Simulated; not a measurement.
# CaIr2: one candidate of a structure search, part 2 of 4

The task: take a trial cell of CaIr2 to zero force and stress.

DFT PBE, scalar-relativistic, plane waves, PAW. Earlier steps stand in the parts before.

**3. A loose first relaxation**

File input.yaml:

```yaml
crystal:
  lattice:
    - [2.76465243, -1.59671389, 0.0]
    - [2.76465243, 1.59671389, 0.0]
    - [-1.77855869, 0.0, 7.93107912]
  atoms:
    - { symbol: Ca, position: [0.0, 0.0, 0.0] }
    - { symbol: Ir, position: [0.3862451, 0.3862451, 0.16476952] }
    - { symbol: Ir, position: [0.6137549, 0.6137549, 0.83523048] }
basis:
  ecutwfc: 420
kpoints:
  mp_grid: { grid: [6, 6, 2] }
hamiltonian:
  xc: pbe
scf:
  occupations: { method: gaussian, width: 0.1 }
  lower_state_search: "off"
output:
  forces: true
  stress: true
  eigenvalues: true
relax:
  adjacent_minimum: "off"
  f_tol: 0.04
  max_steps: 70
  cell: { stress_tol: 0.4 }
```

On the command line:

```
$ dft run input.yaml --threads 1 --pin off --max-ram 2560MiB --backend cpu --events-out ev --progress --plain --runs-dir out
```

The program printed:

```text
Warning: RAYON_NUM_THREADS=1 ignored (pool sized by the plan → 1); use --threads N
Engine: dft, aarch64-unknown-linux-gnu
Pseudopotentials: kind: paw
Pseudopotential: Ca, paw, valence charge 10, recommended cutoff 420 eV (normal), Ca.paw
Pseudopotential: Ir, paw, valence charge 17, recommended cutoff 420 eV (normal), Ir.paw
Functional definition: PBE
  parameter kappa = 0.804
  parameter beta = 0.06672455060314922
  exchange = pbe_x(kappa = kappa, mu = beta*pi^2/3)
  correlation = pbe_c(beta = beta)
Crystal: 3 atoms, lattice volume = 70.021 Å³
Basis set: ecut = 420 eV, 1385 PW (Γ), exchange–correlation on 48×48×120 points (8 copies of the dense FFT grid, shifted against one another)
Bands: 27, of which v1, the nominal top of the filled ones, is band 22 counted from 1 (21 counted from 0)
Symmetry: 4 space group operations
Space group: C2/m (ITA 12), of the structure as read, at distance tolerance 4.1e-5 Å
k-points: 26 of 72
Non-local potential: Ca, projectors of the file, l = 0: 3, l = 1: 2, l = 2: 2
Non-local potential: Ir, projectors of the file, l = 0: 3, l = 1: 2, l = 2: 2, l = 3: 1
PAW form: soft (Blöchl's): semilocal exchange-correlation on the pseudo side does not see the compensation charge
PAW one-centre angular grid: Ca, 110 points (default); XC on 64 Gauss nodes
PAW one-centre angular grid: Ir, 590 points (default); XC on 64 Gauss nodes
Initial density: superposition of atomic densities (neutral atoms: chi_scale 0, normalization atom), corrected by the library's trained network
Initial wavefunctions: pseudopotential atomic-orbital guess
Functional: x = pbe(κ = 0.804, μ = 0.2195149727645171), c = pbe(β = 0.06672455060314922)
SCF iter   1: F=—  HF=-25676.246395 eV  |F-HF|=—  |Δ(HF+E_count)|=         —  Δρ=2.32e-2  dr2=1.11e0  ethr=1.77e-3  ⟨swp⟩=9.2  Hψ=3849  notcnv=0
preconditioner: auto → LDOS  [metal: Δε(μ)=0.061 eV  Ē_g=9.497 eV  σ=0.100 eV  W_gap=0.32  n_scr=24 (ndim 8)  ℏωp=22.6 eV  f_vac=0.288  D(μ)=6.58/eV (n_scr^D=80)  β→1.0]
SCF iter   2: F=—  HF=-25676.209209 eV  |F-HF|=—  |Δ(HF+E_count)|=   3.72e-2  Δρ=1.86e-2  dr2=7.64e-1  ethr=1.77e-3  ⟨swp⟩=3.2  Hψ=1430  notcnv=0  defer=12
SCF iter   3: F=—  HF=-25676.079039 eV  |F-HF|=—  |Δ(HF+E_count)|=   1.30e-1  Δρ=2.07e-3  dr2=3.87e-3  ethr=1.74e-3  ⟨swp⟩=2.1  Hψ=1072  notcnv=0  defer=12
SCF iter   4: F=—  HF=-25676.080706 eV  |F-HF|=—  |Δ(HF+E_count)|=   1.67e-3  Δρ=7.49e-4  dr2=7.55e-4  ethr=8.79e-6  ⟨swp⟩=2.3  Hψ=1327  notcnv=0  defer=12
SCF iter   5: F=—  HF=-25676.080769 eV  |F-HF|=—  |Δ(HF+E_count)|=   6.27e-5  Δρ=3.67e-4  dr2=5.46e-5  ethr=1.72e-6  ⟨swp⟩=2.0  Hψ=923  notcnv=0  defer=12
SCF iter   6: F=—  HF=-25676.080761 eV  |F-HF|=—  |Δ(HF+E_count)|=   7.95e-6  Δρ=9.68e-5  dr2=3.75e-6  ethr=1.24e-7  ⟨swp⟩=2.4  Hψ=1127  notcnv=0  defer=12
SCF iter   7: F=—  HF=-25676.080763 eV  |F-HF|=—  |Δ(HF+E_count)|=   1.51e-6  Δρ=2.80e-5  dr2=4.16e-7  ethr=8.51e-9  ⟨swp⟩=2.8  Hψ=1261  notcnv=0  defer=12
SCF iter   8: F=-25676.080763 eV  HF=-25676.080763 eV  |F-HF|=2.14e-8  |Δ(HF+E_count)|=   1.31e-7  Δρ=9.19e-6  dr2=4.00e-8  ethr=2.27e-10  ⟨swp⟩=10.4  Hψ=3424  notcnv=0
SCF 1 converged in 8 iterations: F = -25676.080763 eV  dr2 = 4.00e-8
relax step   1: F+E_penalty+E_count = -25676.08076273 eV  Δ(F+E_penalty+E_count) = +0.000e0 eV  max|allowed force component| = 9.039e0 eV/Å  Δτ_max = 0.0000 Å  P = +39.256 GPa  Ω = 70.021 Å³  (8 SCF iters, dr2 threshold 1.00e-7 eV, accepted)
Crystal: 3 atoms, lattice volume = 73.625 Å³
Basis set: ecut = 420 eV, 1459 PW (Γ), exchange–correlation on 48×48×120 points (8 copies of the dense FFT grid, shifted against one another)
Initial density: handed on by an earlier stage of this run
Initial wavefunctions: those handed on with the density
SCF iter   1: F=—  HF=-25680.015287 eV  |F-HF|=—  |Δ(HF+E_count)|=         —  Δρ=3.08e-2  dr2=2.17e0  ethr=3.10e-3  ⟨swp⟩=6.5  Hψ=2861  notcnv=0
preconditioner: auto → LDOS  [metal: Δε(μ)=0.004 eV  Ē_g=8.869 eV  σ=0.100 eV  W_gap=0.02  n_scr=24 (ndim 8)  ℏωp=22.1 eV  f_vac=0.239  D(μ)=5.78/eV (n_scr^D=56)  β→1.0]
SCF iter   2: F=—  HF=-25680.127256 eV  |F-HF|=—  |Δ(HF+E_count)|=   1.12e-1  Δρ=3.48e-2  dr2=2.74e0  ethr=3.10e-3  ⟨swp⟩=3.9  Hψ=1751  notcnv=0  defer=12
SCF iter   3: F=—  HF=-25679.702268 eV  |F-HF|=—  |Δ(HF+E_count)|=   4.25e-1  Δρ=9.55e-3  dr2=1.34e-1  ethr=3.10e-3  ⟨swp⟩=2.0  Hψ=1076  notcnv=0  defer=12
SCF iter   4: F=—  HF=-25679.685626 eV  |F-HF|=—  |Δ(HF+E_count)|=   1.66e-2  Δρ=2.29e-3  dr2=2.33e-3  ethr=3.03e-4  ⟨swp⟩=2.1  Hψ=1188  notcnv=0  defer=12
SCF iter   5: F=—  HF=-25679.685484 eV  |F-HF|=—  |Δ(HF+E_count)|=   1.42e-4  Δρ=5.47e-4  dr2=1.01e-4  ethr=5.29e-6  ⟨swp⟩=2.2  Hψ=1182  notcnv=0  defer=12
SCF iter   6: F=—  HF=-25679.685522 eV  |F-HF|=—  |Δ(HF+E_count)|=   3.79e-5  Δρ=1.55e-4  dr2=1.02e-5  ethr=2.30e-7  ⟨swp⟩=2.0  Hψ=1051  notcnv=0  defer=12
SCF iter   7: F=—  HF=-25679.685524 eV  |F-HF|=—  |Δ(HF+E_count)|=   2.31e-6  Δρ=3.06e-5  dr2=5.71e-7  ethr=2.32e-8  ⟨swp⟩=2.5  Hψ=1135  notcnv=0  defer=12
SCF iter   8: F=-25679.685524 eV  HF=-25679.685524 eV  |F-HF|=6.04e-9  |Δ(HF+E_count)|=   2.72e-8  Δρ=9.66e-6  dr2=5.23e-8  ethr=6.82e-10  ⟨swp⟩=8.5  Hψ=3141  notcnv=0
SCF 2 converged in 8 iterations: F = -25679.685524 eV  dr2 = 5.23e-8
relax step   2: F+E_penalty+E_count = -25679.68552396 eV  Δ(F+E_penalty+E_count) = -3.605e0 eV  max|allowed force component| = 5.463e0 eV/Å  Δτ_max = 0.1949 Å  P = +15.795 GPa  Ω = 73.625 Å³  energy of the carried Pulay correction = -7.512e-4 eV  (8 SCF iters, dr2 threshold 3.00e-7 eV, accepted)
Crystal: 3 atoms, lattice volume = 73.861 Å³
Basis set: ecut = 420 eV, 1471 PW (Γ), exchange–correlation on 48×48×120 points (8 copies of the dense FFT grid, shifted against one another)
SCF iter   1: F=—  HF=-25682.405708 eV  |F-HF|=—  |Δ(HF+E_count)|=         —  Δρ=3.99e-2  dr2=1.96e0  ethr=3.10e-3  ⟨swp⟩=6.2  Hψ=3295  notcnv=0
preconditioner: auto → LDOS  [metal: Δε(μ)=0.027 eV  Ē_g=8.697 eV  σ=0.100 eV  W_gap=0.15  n_scr=24 (ndim 8)  ℏωp=22.0 eV  f_vac=0.200  D(μ)=6.94/eV (n_scr^D=82)  β→1.0]
SCF iter   2: F=—  HF=-25682.325235 eV  |F-HF|=—  |Δ(HF+E_count)|=   8.05e-2  Δρ=4.35e-2  dr2=1.39e0  ethr=3.10e-3  ⟨swp⟩=2.5  Hψ=1389  notcnv=0  defer=14
SCF iter   3: F=—  HF=-25682.074811 eV  |F-HF|=—  |Δ(HF+E_count)|=   2.50e-1  Δρ=5.89e-3  dr2=1.58e-2  ethr=3.10e-3  ⟨swp⟩=2.2  Hψ=993  notcnv=0  defer=14
SCF iter   4: F=—  HF=-25682.077928 eV  |F-HF|=—  |Δ(HF+E_count)|=   3.12e-3  Δρ=2.69e-3  dr2=1.08e-2  ethr=3.59e-5  ⟨swp⟩=2.0  Hψ=1266  notcnv=0  defer=14
SCF iter   5: F=—  HF=-25682.077135 eV  |F-HF|=—  |Δ(HF+E_count)|=   7.94e-4  Δρ=9.33e-4  dr2=3.92e-4  ethr=2.46e-5  ⟨swp⟩=2.1  Hψ=835  notcnv=0  defer=14
SCF iter   6: F=—  HF=-25682.077387 eV  |F-HF|=—  |Δ(HF+E_count)|=   2.52e-4  Δρ=2.40e-4  dr2=2.36e-5  ethr=8.91e-7  ⟨swp⟩=2.0  Hψ=1039  notcnv=0  defer=14
SCF iter   7: F=—  HF=-25682.077398 eV  |F-HF|=—  |Δ(HF+E_count)|=   1.15e-5  Δρ=6.13e-5  dr2=2.11e-6  ethr=5.36e-8  ⟨swp⟩=2.0  Hψ=1014  notcnv=0  defer=14
SCF iter   8: F=—  HF=-25682.077398 eV  |F-HF|=—  |Δ(HF+E_count)|=   7.79e-9  Δρ=3.15e-5  dr2=5.61e-7  ethr=6.82e-10  ⟨swp⟩=8.9  Hψ=3121  notcnv=0
SCF iter   9: F=-25682.077398 eV  HF=-25682.077398 eV  |F-HF|=2.97e-8  |Δ(HF+E_count)|=   5.61e-8  Δρ=5.63e-6  dr2=5.13e-8  ethr=6.82e-10  ⟨swp⟩=4.0  Hψ=2221  notcnv=0
SCF 3 converged in 9 iterations: F = -25682.077398 eV  dr2 = 5.13e-8
relax step   3: F+E_penalty+E_count = -25682.07739807 eV  Δ(F+E_penalty+E_count) = -2.392e0 eV  max|allowed force component| = 3.921e0 eV/Å  Δτ_max = 0.1945 Å  P = +5.342 GPa  Ω = 73.861 Å³  energy of the carried Pulay correction = -7.992e-4 eV  (9 SCF iters, dr2 threshold 3.00e-7 eV, accepted)
[... from here on, the SCF cycles and remarks between the steps are left out ...]
relax step   4: F+E_penalty+E_count = -25684.02339599 eV  Δ(F+E_penalty+E_count) = -1.946e0 eV  max|allowed force component| = 1.807e0 eV/Å  Δτ_max = 0.1949 Å  P = -4.632 GPa  Ω = 72.488 Å³  energy of the carried Pulay correction = -5.182e-4 eV  (8 SCF iters, dr2 threshold 3.00e-7 eV, accepted)
relax step   5: F+E_penalty+E_count = -25684.51645710 eV  Δ(F+E_penalty+E_count) = -4.931e-1 eV  max|allowed force component| = 1.711e0 eV/Å  Δτ_max = 0.1036 Å  P = -3.690 GPa  Ω = 66.721 Å³  energy of the carried Pulay correction = +7.226e-4 eV  (7 SCF iters, dr2 threshold 3.00e-7 eV, accepted)
relax step   6: F+E_penalty+E_count = -25685.36807167 eV  Δ(F+E_penalty+E_count) = -8.516e-1 eV  max|allowed force component| = 1.402e-1 eV/Å  Δτ_max = 0.1705 Å  P = -4.646 GPa  Ω = 61.127 Å³  energy of the carried Pulay correction = +2.031e-3 eV  (8 SCF iters, dr2 threshold 3.00e-7 eV, accepted)
relax step   7: F+E_penalty+E_count = -25685.48965704 eV  Δ(F+E_penalty+E_count) = -1.216e-1 eV  max|allowed force component| = 5.043e-1 eV/Å  Δτ_max = 0.1090 Å  P = +3.203 GPa  Ω = 54.796 Å³  energy of the carried Pulay correction = +3.654e-3 eV  (10 SCF iters, dr2 threshold 3.00e-7 eV, accepted)
relax step   8: F+E_penalty+E_count = -25685.57566302 eV  Δ(F+E_penalty+E_count) = -8.601e-2 eV  max|allowed force component| = 5.972e-1 eV/Å  Δτ_max = 0.1074 Å  P = +5.939 GPa  Ω = 51.885 Å³  energy of the carried Pulay correction = +4.457e-3 eV  (6 SCF iters, dr2 threshold 3.00e-7 eV, accepted)
relax step   9: F+E_penalty+E_count = -25685.68629474 eV  Δ(F+E_penalty+E_count) = -1.106e-1 eV  max|allowed force component| = 1.484e-1 eV/Å  Δτ_max = 0.1272 Å  P = +4.771 GPa  Ω = 50.793 Å³  energy of the carried Pulay correction = +4.768e-3 eV  (7 SCF iters, dr2 threshold 3.00e-7 eV, accepted)
relax step  10: F+E_penalty+E_count = -25685.54868624 eV  Δ(F+E_penalty+E_count) = +1.376e-1 eV  max|allowed force component| = 4.797e-2 eV/Å  Δτ_max = 0.0637 Å  P = -10.049 GPa  Ω = 57.065 Å³  energy of the carried Pulay correction = +3.054e-3 eV  (7 SCF iters, dr2 threshold 3.00e-7 eV, rejected (line search))
relax step  11: F+E_penalty+E_count = -25685.72618791 eV  Δ(F+E_penalty+E_count) = -3.989e-2 eV  max|allowed force component| = 1.204e-1 eV/Å  Δτ_max = 0.0970 Å  P = +1.387 GPa  Ω = 51.675 Å³  energy of the carried Pulay correction = +4.516e-3 eV  (9 SCF iters, accepted)
relax step  12: F+E_penalty+E_count = -25685.75722395 eV  Δ(F+E_penalty+E_count) = -3.104e-2 eV  max|allowed force component| = 1.654e-1 eV/Å  Δτ_max = 0.0987 Å  P = -0.101 GPa  Ω = 51.944 Å³  energy of the carried Pulay correction = +4.440e-3 eV  (6 SCF iters, dr2 threshold 3.00e-7 eV, accepted)
relax step  13: F+E_penalty+E_count = -25685.86738021 eV  Δ(F+E_penalty+E_count) = -1.102e-1 eV  max|allowed force component| = 4.349e-1 eV/Å  Δτ_max = 0.1475 Å  P = -0.989 GPa  Ω = 51.780 Å³  energy of the carried Pulay correction = +4.487e-3 eV  (6 SCF iters, dr2 threshold 3.00e-7 eV, accepted)
relax step  14: F+E_penalty+E_count = -25686.12441569 eV  Δ(F+E_penalty+E_count) = -2.570e-1 eV  max|allowed force component| = 8.553e-1 eV/Å  Δτ_max = 0.1992 Å  P = -0.771 GPa  Ω = 50.979 Å³  energy of the carried Pulay correction = +4.715e-3 eV  (7 SCF iters, dr2 threshold 3.00e-7 eV, accepted)
relax step  15: F+E_penalty+E_count = -25686.27543051 eV  Δ(F+E_penalty+E_count) = -1.510e-1 eV  max|allowed force component| = 5.670e-1 eV/Å  Δτ_max = 0.1977 Å  P = +7.251 GPa  Ω = 49.435 Å³  energy of the carried Pulay correction = +5.163e-3 eV  (6 SCF iters, dr2 threshold 3.00e-7 eV, accepted)
relax step  16: F+E_penalty+E_count = -25686.02515777 eV  Δ(F+E_penalty+E_count) = +2.503e-1 eV  max|allowed force component| = 1.912e0 eV/Å  Δτ_max = 0.1946 Å  P = +8.719 GPa  Ω = 50.461 Å³  energy of the carried Pulay correction = +4.864e-3 eV  (6 SCF iters, dr2 threshold 3.00e-7 eV, rejected (line search))
relax step  17: F+E_penalty+E_count = -25686.36020886 eV  Δ(F+E_penalty+E_count) = -8.478e-2 eV  max|allowed force component| = 3.167e-2 eV/Å  Δτ_max = 0.0611 Å  P = +0.213 GPa  Ω = 51.420 Å³  energy of the carried Pulay correction = +4.589e-3 eV  (8 SCF iters, accepted)
relax step  18: F+E_penalty+E_count = -25686.36406897 eV  Δ(F+E_penalty+E_count) = -3.860e-3 eV  max|allowed force component| = 2.054e-3 eV/Å  Δτ_max = 0.0156 Å  P = +0.379 GPa  Ω = 51.342 Å³  energy of the carried Pulay correction = +4.611e-3 eV  (6 SCF iters, dr2 threshold 3.00e-7 eV, accepted)
relax step  19: F+E_penalty+E_count = -25686.36479926 eV  Δ(F+E_penalty+E_count) = -7.303e-4 eV  max|allowed force component| = 3.539e-3 eV/Å  Δτ_max = 0.0057 Å  P = -0.065 GPa  Ω = 51.499 Å³  energy of the carried Pulay correction = +4.566e-3 eV  (6 SCF iters, dr2 threshold 3.00e-7 eV, accepted)
Basis set: ecut = 420 eV, 1003 PW (Γ), exchange–correlation on 40×40×96 points (8 copies of the dense FFT grid, shifted against one another)
Initial wavefunctions: pseudopotential atomic-orbital guess (no wavefunctions were taken with the density)
iter 1 solved again at ethr=8.43e-6 eV; its pass at ethr=3.10e-3 eV (dr2=3.71e-3 eV) is discarded
SCF iter   1: F=—  HF=-25686.360684 eV  |F-HF|=—  |Δ(HF+E_count)|=         —  Δρ=6.16e-4  dr2=2.65e-5  ethr=8.43e-6  ⟨swp⟩=1.9  Hψ=4175  notcnv=0
eigensolver tolerance schedule: the retry pair's looser diagonalisation over-reported the residual by 139.17 of it (diagonalisation noise at 0.61 of the residual, at the tolerance the schedule requests for it); recorded, not acted on — ethr = c·dr2/N_el stays at c = 1.0e-1
preconditioner: auto → Kerker (q_TF=auto, 2.658 Å⁻¹)  [metal: Δε(μ)=0.069 eV  Ē_g=9.401 eV  σ=0.100 eV  W_gap=0.35  n_scr=14 (ndim 8)  ℏωp=26.4 eV  f_vac=0.000  D(μ)=3.74/eV (n_scr^D=40)]
SCF iter   2: F=—  HF=-25686.360691 eV  |F-HF|=—  |Δ(HF+E_count)|=   7.78e-6  Δρ=3.25e-4  dr2=7.09e-6  ethr=6.02e-8  ⟨swp⟩=2.3  Hψ=1124  notcnv=0
SCF iter   3: F=—  HF=-25686.360693 eV  |F-HF|=—  |Δ(HF+E_count)|=   1.88e-6  Δρ=1.58e-5  dr2=9.49e-8  ethr=1.61e-8  ⟨swp⟩=2.2  Hψ=1221  notcnv=0
SCF iter   4: F=—  HF=-25686.360687 eV  |F-HF|=—  |Δ(HF+E_count)|=   6.34e-6  Δρ=5.22e-6  dr2=5.39e-9  ethr=2.16e-10  ⟨swp⟩=1.1  Hψ=704  notcnv=0
iter 5 did not close the SCF: its close was put off for the readings that it lacked (scf_convergence_deferred on its scf_iter line)
SCF iter   5: F=-25686.360687 eV  HF=-25686.360687 eV  |F-HF|=2.98e-10  |Δ(HF+E_count)|=   1.55e-9  Δρ=1.05e-6  dr2=5.71e-10  ethr=1.23e-11  ⟨swp⟩=2.8  Hψ=1083  notcnv=0
SCF iter   6: F=-25686.360687 eV  HF=-25686.360687 eV  |F-HF|=1.46e-11  |Δ(HF+E_count)|=  1.46e-11  Δρ=2.44e-7  dr2=5.23e-11  ethr=1.30e-12  ⟨swp⟩=2.1  Hψ=2101  notcnv=0
SCF 20 converged in 6 iterations: F = -25686.360687 eV  dr2 = 5.23e-11
relax step  20: F+E_penalty+E_count = -25686.36068689 eV  Δ(F+E_penalty+E_count) = +4.112e-3 eV  max|allowed force component| = 4.069e-3 eV/Å  Δτ_max = 0.0000 Å  P = -0.072 GPa  Ω = 51.499 Å³  stress off target by 2.39e-1 GPa  SCF on the basis re-selected at this cell (its energy is not comparable with the rows above)  (6 SCF iters)
basis re-selected at this cell: Δ(F+E_penalty+E_count) = +4.112e-3 eV, ΔP = -0.007 GPa vs the last step (what re-selecting the basis moved, of the pressure what is left beyond the Pulay correction that the steps carried, after the strain that the cell walked since its last selection, with what the two solves' SCF thresholds leave and, on support functions, any second-order correction that the steps lacked; it is no measure of the basis error at this ecutwfc). The dense FFT grid was sized anew with the basis: this SCF ran on 20×20×48 points, the steps before it on 24×24×60, so part of this shift can come from that change (see relax.cell in the input reference). This SCF's stress stands 2.39e-1 GPa from its target on what of the cell is left free (relax.cell.stress_tol is 4.00e-1 GPa) and its largest allowed force component is 4.07e-3 eV/Å (relax.f_tol is 4.00e-2 eV/Å): within both
SCF converged after 6 iterations
Free energy (F): -25686.360687 eV
Harris-Foulkes:  -25686.360687 eV  (|F-HF|=1.46e-11)
Internal energy: -25686.341970 eV  (E = F + TS)
E sigma→0 (E₀):  -25686.351328 eV
Entropy (-TS):   -0.018717 eV (-6.239 meV/atom)
Fermi energy:    18.022134 eV
--- Per-component energies (eV) ---
  E_band       = -427.981745
  E_kinetic    = 1524.894715
  E_local      = -3853.075301  (includes V_loc(G=0)·N_el)
  E_nonlocal   = 210.846486
  E_hartree    = 1494.415974
  E_xc         = -672.825242
  E_vxc        = -770.885757  (∫ρ·V_xc dr)
  E_paw        = -19305.353055  (= ΣΔE_a)
  E_vpaw       = -528.593964  (= ΣTr[D̂ρ^β])
  E_aug_tail   = 0.000121  (compensation charges beyond the density's cutoff)
  E_ewald      = -5085.245670
  E_smearing   = -0.018717  (= −TS)
  E_closure    = -0.000000  (closes the sum)
  Σ components = -25686.360687   (vs F -25686.360687, Δ=0.00e0)
--- Forces (eV/Å), atoms counted from 1 ---
  atom   1  Ca     0.00000000     0.00000000    -0.00000000
  atom   2  Ir     0.00406885     0.00000000    -0.00123317
  atom   3  Ir    -0.00406885    -0.00000000     0.00123317
  max |Σ_I F_I| component: 0.00e0 eV/Å
--- Stress (GPa, compression-positive) ---
       -0.125811       0.000000       0.141824
        0.000000      -0.028292       0.000000
        0.141823       0.000000      -0.062267
  P = ⅓ Tr σ = -0.0721 GPa (-0.721 kbar)
--- Band table (eV; the first three rows and the last of 26) ---
  k-point 0: bands = ["-73.9891", "-73.9589", "-30.8932", "-30.7646", "-30.7603", "-30.6995", "-30.6979", "-30.5454", "-22.5081", "-3.3869", "-2.7994", "-2.7954", "9.4664", "11.6564", "14.6298", "15.1769", "15.2937", "15.3612", "15.4387", "16.2507", "16.5508", "17.1294", "17.2346", "18.4220", "18.4486", "19.6596", "21.8055"]
  k-point 1: bands = ["-73.9891", "-73.9589", "-30.8925", "-30.7645", "-30.7603", "-30.6995", "-30.6979", "-30.5462", "-22.5079", "-3.3908", "-2.7994", "-2.7954", "9.7468", "11.4237", "14.1127", "15.1638", "15.3230", "15.3464", "15.4385", "15.4677", "17.1828", "17.2823", "18.2846", "18.3328", "18.8873", "18.9746", "21.8247"]
  k-point 2: bands = ["-73.9827", "-73.9561", "-30.8887", "-30.8476", "-30.7885", "-30.7543", "-30.7140", "-30.5465", "-22.4225", "-3.3015", "-3.2521", "-2.8954", "10.3485", "12.4614", "14.5141", "14.6992", "15.4629", "15.5569", "15.6851", "15.9169", "15.9707", "17.1016", "17.4558", "18.4390", "18.8592", "21.0759", "21.4396"]
  k-point 25: bands = ["-73.9616", "-73.9516", "-31.0864", "-31.0412", "-30.8502", "-30.7538", "-30.7013", "-30.5999", "-22.1697", "-4.4642", "-3.1453", "-3.0467", "12.2332", "12.3855", "13.1398", "14.6013", "15.6184", "15.6725", "17.0021", "18.0431", "18.2074", "18.8162", "18.8620", "19.1052", "19.6878", "20.9693", "22.2167"]
--- Relaxed structure (19 steps of the walk, 17 accepted, 1 SCFs on fresh bases) ---
  F+E_penalty+E_count = -25686.36068689 eV   max|allowed force component| = 4.069e-3 eV/Å   (the final SCF, on the basis selected at the relaxed cell)
  cell:  # Å, volume = 51.4987 Å³
    - [2.5006957318883383, -1.4344242200438413, 0.25765222411579514]
    - [2.5006957318883383, 1.4344242200438413, 0.25765222411579514]
    - [-0.8696116459346648, 0.0, 7.088809334004913]
  atoms:
    - { symbol: Ca, position: [1.5471217808791353e-18, 1.5471217808791353e-18, 5.832660599244514e-19] }
    - { symbol: Ir, position: [0.3301572380371436, 0.3301572380371436, 0.3485507111528823] }
    - { symbol: Ir, position: [0.6698427619628563, 0.6698427619628563, 0.6514492888471177] }
```

It took 50 s on 1 thread of Arm Neoverse V2, shared host; peak memory 0.36 GiB.

Relaxation path:

| step | E - E(step 1) (eV/cell) | largest force component (eV/Å) | pressure (GPa) | volume (Å³) |
| --- | --- | --- | --- | --- |
| 1 | 0.0000 | 9.0387 | 39.26 | 70.02 |
| 2 | -3.6048 | 5.4632 | 15.79 | 73.62 |
| 3 | -5.9966 | 3.9206 | 5.34 | 73.86 |
| 4 | -7.9426 | 1.8070 | -4.63 | 72.49 |
| 5 | -8.4357 | 1.7114 | -3.69 | 66.72 |
| 6 | -9.2873 | 0.1402 | -4.65 | 61.13 |
| 7 | -9.4089 | 0.5043 | 3.20 | 54.80 |
| 8 | -9.4949 | 0.5972 | 5.94 | 51.88 |
| 9 | -9.6055 | 0.1484 | 4.77 | 50.79 |
| 10 | -9.4679 | 0.0480 | -10.05 | 57.06 |
| 11 | -9.6454 | 0.1204 | 1.39 | 51.67 |
| 12 | -9.6765 | 0.1654 | -0.10 | 51.94 |
| 13 | -9.7866 | 0.4349 | -0.99 | 51.78 |
| 14 | -10.0437 | 0.8553 | -0.77 | 50.98 |
| 15 | -10.1947 | 0.5670 | 7.25 | 49.43 |
| 16 | -9.9444 | 1.9122 | 8.72 | 50.46 |
| 17 | -10.2794 | 0.0317 | 0.21 | 51.42 |
| 18 | -10.2833 | 0.0021 | 0.38 | 51.34 |
| 19 | -10.2840 | 0.0035 | -0.06 | 51.50 |
| 20 | -10.2799 | 0.0041 | -0.07 | 51.50 |

Step 1 is the start. Step 20 repeats the geometry before it on a plane-wave basis chosen anew for that cell, so its energy need not be comparable with the rows above. Steps 10, 16 were tried and not accepted.

Lengths and angles in the start's conventional setting:

|  | before | after | change |
| --- | --- | --- | --- |
| a (Å) | 5.529 | 5.028 | -9.1 % |
| b (Å) | 3.193 | 2.869 | -10.2 % |
| c (Å) | 8.128 | 7.142 | -12.1 % |
| β (°) | 102.64 | 91.11 | -11.2 % |
| volume (Å³/atom) | 23.34 | 17.17 | -26.5 % |
| shortest distance (Å) | 2.259 | 2.730 | +20.9 % |
| space group (0.01 Å) | C2/m | C2/m | same |

The run keeps the 4 symmetry operations of the start, so it could not have lowered the symmetry.

[end of part 2 of 4]
